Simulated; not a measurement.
# Taking charge from the 6s level of Ho in fractions

Aim: follow energy and eigenvalue as charge leaves the 6s level of Ho bit by bit, and test Janak's theorem, Slater's transition state and the straight-line condition.

Program: a radial shooting solver on a logarithmic mesh, Libxc functionals. Level of theory: scalar-relativistic Kohn-Sham, r2SCAN, spin-polarised, spherical densities, finite nucleus; open shells are filled with parallel spins first. These are calculated values, not measurements, unless marked.

## (1) The system

```
element            : holmium (Z = 67)
charge             : 0
electrons          : 67
configuration      : [Xe] 4f11 6s(up 1, down 1)
nuclear rms radius : 5.2022 fm
```

A shell typed twice in an input gives spin up, then spin down.

## (2) Start: [Xe] 4f11 6s(up 1, down 1)

Input:

```text
Z 67
configuration [Xe] 4f11 6s1 6s1
relativity scalar-relativistic
functional r2scan,r2scan
spin polarised
nucleus finite rms 5.2022 fm
c 137.035999084
```

## (3) 0.1 electron removed from 6s

Settings, as their differences from step 2:

```diff
@@ -1,3 +1,3 @@
 Z 67
-configuration [Xe] 4f11 6s1 6s1
+configuration [Xe] 4f11 6s1 6s0.9
 relativity scalar-relativistic
```

## (4) 0.2 electron removed from 6s

Settings, as their differences from step 3:

```diff
@@ -1,3 +1,3 @@
 Z 67
-configuration [Xe] 4f11 6s1 6s0.9
+configuration [Xe] 4f11 6s1 6s0.8
 relativity scalar-relativistic
```

## (5) 0.3 electron removed from 6s

Settings, as their differences from step 4:

```diff
@@ -1,3 +1,3 @@
 Z 67
-configuration [Xe] 4f11 6s1 6s0.8
+configuration [Xe] 4f11 6s1 6s0.7
 relativity scalar-relativistic
```

## (6) 0.4 electron removed from 6s

Settings, as their differences from step 5:

```diff
@@ -1,3 +1,3 @@
 Z 67
-configuration [Xe] 4f11 6s1 6s0.7
+configuration [Xe] 4f11 6s1 6s0.6
 relativity scalar-relativistic
```

## (7) 0.5 electron removed from 6s

Settings, as their differences from step 6:

```diff
@@ -1,3 +1,3 @@
 Z 67
-configuration [Xe] 4f11 6s1 6s0.6
+configuration [Xe] 4f11 6s1 6s0.5
 relativity scalar-relativistic
```

## (8) 0.6 electron removed from 6s

Settings, as their differences from step 7:

```diff
@@ -1,3 +1,3 @@
 Z 67
-configuration [Xe] 4f11 6s1 6s0.5
+configuration [Xe] 4f11 6s1 6s0.4
 relativity scalar-relativistic
```

## (9) 0.7 electron removed from 6s

Settings, as their differences from step 8:

```diff
@@ -1,3 +1,3 @@
 Z 67
-configuration [Xe] 4f11 6s1 6s0.4
+configuration [Xe] 4f11 6s1 6s0.3
 relativity scalar-relativistic
```

## (10) 0.8 electron removed from 6s

Settings, as their differences from step 9:

```diff
@@ -1,3 +1,3 @@
 Z 67
-configuration [Xe] 4f11 6s1 6s0.3
+configuration [Xe] 4f11 6s1 6s0.2
 relativity scalar-relativistic
```

## (11) 0.9 electron removed from 6s

Settings, as their differences from step 10:

```diff
@@ -1,3 +1,3 @@
 Z 67
-configuration [Xe] 4f11 6s1 6s0.2
+configuration [Xe] 4f11 6s1 6s0.1
 relativity scalar-relativistic
```

## (12) 1 electron removed from 6s

Settings, as their differences from step 11:

```diff
@@ -1,3 +1,3 @@
 Z 67
-configuration [Xe] 4f11 6s1 6s0.1
+configuration [Xe] 4f11 6s1 6s0
 relativity scalar-relativistic
```

What does the calculation give? Wanted: for each run, removed; E − E(0); eigenvalue; E minus straight line.

The runs gave:

| removed (e) | E − E(0) (eV) | eigenvalue (eV) | E minus straight line (eV) |
| --- | --- | --- | --- |
| 0 | 0.000 | -3.821 | 0.000 |
| 0.1 | 0.403 | -4.237 | -0.179 |
| 0.2 | 0.847 | -4.652 | -0.316 |
| 0.3 | 1.332 | -5.064 | -0.412 |
| 0.4 | 1.859 | -5.470 | -0.467 |
| 0.5 | 2.425 | -5.866 | -0.482 |
| 0.6 | 3.031 | -6.248 | -0.458 |
| 0.7 | 3.674 | -6.610 | -0.397 |
| 0.8 | 4.352 | -6.964 | -0.300 |
| 0.9 | 5.066 | -7.321 | -0.168 |
| 1 | 5.816 | -7.670 | 0.000 |

Removing the whole electron costs 5.816 eV, against 3.821 eV from minus the starting eigenvalue. Slater's transition state, half an electron removed, gives 5.866 eV. The trapezoid integral of minus the eigenvalue gives 5.818 eV over the range, against 5.816 eV from the energies (Janak's theorem; approximate here, since the scalar-relativistic density holds large components alone). The eigenvalue moves by 3.85 eV per electron. E bends below the straight line by 0.48 eV at 0.5 electron removed. NIST lists 6.022 eV (measured) for the ionisation energy of Ho.

**Sources of the measured values.**

NIST reports: ionisation energy of Ho 6.0215 eV.

Time and hardware: 11 timed runs behind this took 0.3 to 0.79 s of wall time each (median 0.31 s), on one thread (processor not recorded).
